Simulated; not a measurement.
# CHFGe (triplet): from a generated start to a stationary point

Aim: relax a generated start of CHFGe (triplet) and see which bonds hold.

Computed with an electronic-structure code, Gaussian basis. Level: UKS PBE0/def2-TZVP.

### 1 The starting structure

4 atoms, charge 0, spin multiplicity 3.

Atoms are counted from 1 here; the program's logs count them from 0.

Bond lengths: F1–C2 1.321 Å, C2–Ge3 1.921 Å, Ge3–H4 1.603 Å. Angles: F1–C2–Ge3 123.8°, C2–Ge3–H4 92.3°.

As a file:

```xyz
4
charge 0, multiplicity 3
F    -2.1571    0.0041    0.0024
C    -1.0251    0.6848    0.0057
Ge    0.7135   -0.1322   -0.0017
H     1.4518    1.2908    0.0071
```

The start was built by rule and, where that kept it together, relaxed with GFN2-xTB. Sticks and bond lists go by distance. No spin-orbit coupling is included. 

### 2 Relaxation

The input, in.yaml:

```yaml
crystal:
  periodic: [false, false, false]
  atoms:
    - {symbol: F, position_ang: [-2.157143, 0.004132, 0.002424]}
    - {symbol: C, position_ang: [-1.025071, 0.684772, 0.005748]}
    - {symbol: Ge, position_ang: [0.713529, -0.132216, -0.001682]}
    - {symbol: H, position_ang: [1.451825, 1.290846, 0.007077]}
basis:
  gaussian: {orbitals: def2-TZVP}
magnetization: {spin_polarized: true, initial_magnetization: 2}
hamiltonian: {xc: pbe0}
relax: {f_tol: 0.004, max_steps: 80}
```

The run is started by

```
$ dft run in.yaml --threads 1 --pin off --events-out ev --progress --plain --max-ram 2176MiB
```

Standard output:

```text
Functional definition: PBE0
  name "PBE0"
  cite "Adamo & Barone, J. Chem. Phys. 110, 6158 (1999) doi:10.1063/1.478522"
  cite "Perdew, Burke & Ernzerhof, Phys. Rev. Lett. 77, 3865 (1996) doi:10.1103/PhysRevLett.77.3865"
  parent pbe
  parameter a = 0.25
  parameter kappa = 0.804
  parameter beta = 0.06672455060314922
  exchange = (1 - a)*pbe_x(kappa = kappa, mu = beta*pi^2/3) + a*exact_x
  correlation = pbe_c(beta = beta)
781 factors; their error is unknown
mean field evaluation 1: about -60272.2791 eV, gradient 2.0e1 eV
mean field evaluation 2: about -60268.4281 eV, gradient 3.2e1 eV
mean field evaluation 4: about -60274.2731 eV, gradient 1.7e0 eV
mean field evaluation 8: about -60274.3019 eV, gradient 1.5e-1 eV
mean field evaluation 16: about -60274.5897 eV, gradient 6.0e-4 eV
mean field -60274.58970672 eV, -2215.0503161376 hartree, gradient 5.8e-5 eV, S^2 2.008794; 1 other end points of the search recorded, 0 dependent functions left out
the calculation of the forces begins
reference -60274.58972830 eV, -2215.0503169308 hartree; 25, 23 occupied and 91, 93 virtual orbitals, 781 factors
relax step   1: F+E_penalty+E_count = -60274.58970672 eV  Δ(F+E_penalty+E_count) = +0.000e0 eV  max|allowed force component| = 1.158e0 eV/Å  Δτ_max = 0.0000 Å  (40 SCF iters, accepted)
these checks for a lower state are left out or cut short: starts, cluster_reference, orbital_swaps, neighbouring_geometries, increment
781 factors; their error is unknown
mean field -60274.60789749 eV, -2215.0509846360 hartree, gradient 1.6e-5 eV, S^2 2.008693; 0 other end points of the search recorded, 0 dependent functions left out
the calculation of the forces begins
reference -60274.60791909 eV, -2215.0509854300 hartree; 25, 23 occupied and 91, 93 virtual orbitals, 781 factors
relax step   2: F+E_penalty+E_count = -60274.60789749 eV  Δ(F+E_penalty+E_count) = -1.819e-2 eV  max|allowed force component| = 6.029e-1 eV/Å  Δτ_max = 0.0221 Å  (40 SCF iters, accepted)
these checks for a lower state are left out or cut short: starts, cluster_reference, orbital_swaps, neighbouring_geometries, increment
781 factors; their error is unknown
mean field evaluation 32: about -60274.3187 eV, gradient 1.4e0 eV
mean field -60274.61312968 eV, -2215.0511769155 hartree, gradient 1.8e-5 eV, S^2 2.008643; 0 other end points of the search recorded, 0 dependent functions left out
the calculation of the forces begins
reference -60274.61315133 eV, -2215.0511777111 hartree; 25, 23 occupied and 91, 93 virtual orbitals, 781 factors
relax step   3: F+E_penalty+E_count = -60274.61312968 eV  Δ(F+E_penalty+E_count) = -5.232e-3 eV  max|allowed force component| = 6.560e-2 eV/Å  Δτ_max = 0.0146 Å  (40 SCF iters, accepted)
these checks for a lower state are left out or cut short: starts, cluster_reference, orbital_swaps, neighbouring_geometries, increment
781 factors; their error is unknown
mean field -60274.61331160 eV, -2215.0511836011 hartree, gradient 2.0e-5 eV, S^2 2.008572; 0 other end points of the search recorded, 0 dependent functions left out
the calculation of the forces begins
reference -60274.61333324 eV, -2215.0511843961 hartree; 25, 23 occupied and 91, 93 virtual orbitals, 781 factors
relax step   4: F+E_penalty+E_count = -60274.61331160 eV  Δ(F+E_penalty+E_count) = -1.819e-4 eV  max|allowed force component| = 3.590e-2 eV/Å  Δτ_max = 0.0146 Å  (41 SCF iters, accepted)
these checks for a lower state are left out or cut short: starts, cluster_reference, orbital_swaps, neighbouring_geometries, increment
781 factors; their error is unknown
mean field -60274.61340019 eV, -2215.0511868568 hartree, gradient 2.0e-5 eV, S^2 2.008599; 0 other end points of the search recorded, 0 dependent functions left out
the calculation of the forces begins
reference -60274.61342182 eV, -2215.0511876516 hartree; 25, 23 occupied and 91, 93 virtual orbitals, 781 factors
relax step   5: F+E_penalty+E_count = -60274.61340019 eV  Δ(F+E_penalty+E_count) = -8.859e-5 eV  max|allowed force component| = 1.296e-2 eV/Å  Δτ_max = 0.0037 Å  (40 SCF iters, accepted)
these checks for a lower state are left out or cut short: starts, cluster_reference, orbital_swaps, neighbouring_geometries, increment
781 factors; their error is unknown
mean field -60274.61341460 eV, -2215.0511873863 hartree, gradient 2.6e-5 eV, S^2 2.008601; 0 other end points of the search recorded, 0 dependent functions left out
the calculation of the forces begins
reference -60274.61343624 eV, -2215.0511881813 hartree; 25, 23 occupied and 91, 93 virtual orbitals, 781 factors
relax step   6: F+E_penalty+E_count = -60274.61341460 eV  Δ(F+E_penalty+E_count) = -1.441e-5 eV  max|allowed force component| = 7.445e-4 eV/Å  Δτ_max = 0.0015 Å  (31 SCF iters, accepted)
781 factors; their error is unknown
mean field evaluation 64: about -60274.6134 eV, gradient 2.6e-5 eV
mean field -60274.61341460 eV, -2215.0511873863 hartree, gradient 2.6e-5 eV, S^2 2.008601; 2 other end points of the search recorded, 0 dependent functions left out
the calculation of the forces begins
reference -60274.61343624 eV, -2215.0511881813 hartree; 25, 23 occupied and 91, 93 virtual orbitals, 781 factors
Total energy: -60274.61343624 eV, -2215.0511881813 hartree
Atom 0 at    -2.158826     0.031773     0.002612 Å, force     0.000274    -0.000201    -0.000002 eV/Å
Atom 1 at    -1.028158     0.666598     0.005629 Å, force    -0.000245     0.000139     0.000001 eV/Å
Atom 2 at     0.748203    -0.142631    -0.001791 Å, force    -0.000051     0.000744     0.000005 eV/Å
Atom 3 at     1.421920     1.291793     0.007117 Å, force     0.000022    -0.000682    -0.000005 eV/Å
Dipole moment:     0.090077    -0.087124    -0.000686 e Å
```

Wall time 22 s (1 thread of Intel Xeon 6975P-C, shared host); peak memory 0.26 GiB.

Energy and force along the way:

| step | energy from step 1 (eV) | largest force component (eV/Å) |
| --- | --- | --- |
| 1 | 0.0000 | 1.1577 |
| 2 | -0.0182 | 0.6029 |
| 3 | -0.0234 | 0.0656 |
| 4 | -0.0236 | 0.0359 |
| 5 | -0.0237 | 0.0130 |
| 6 | -0.0237 | 0.0007 |

Bond lengths before and after, largest changes first:

```
  bond  before (Å)  after (Å)  change (Å)
C2–Ge3       1.921      1.952      +0.031
 F1–C2       1.321      1.297      -0.024
Ge3–H4       1.603      1.585      -0.018
```

Mulliken charges at the end point, from the report:

```csv
atom,value (e)
F1,-0.08
C2,0.01
Ge3,0.08
H4,0.00
```

At the end: Bond lengths: F1–C2 1.297 Å, C2–Ge3 1.952 Å, Ge3–H4 1.585 Å. Angles: F1–C2–Ge3 126.2°, C2–Ge3–H4 90.7°.

### 3 Summary of results

```
                  quantity           value
                     steps               6
             energy gained        0.024 eV
shift from the start (rms)         0.029 Å
              total energy  -60274.6134 eV
             dipole moment          0.60 D
                      ⟨S²⟩           2.009
```

The bonds of the start are those of the end. C2–Ge3 went from 1.921 to 1.952 Å. No vibrations were run, so this is a stationary point, not a proven minimum, and this spin need not be the ground state's.
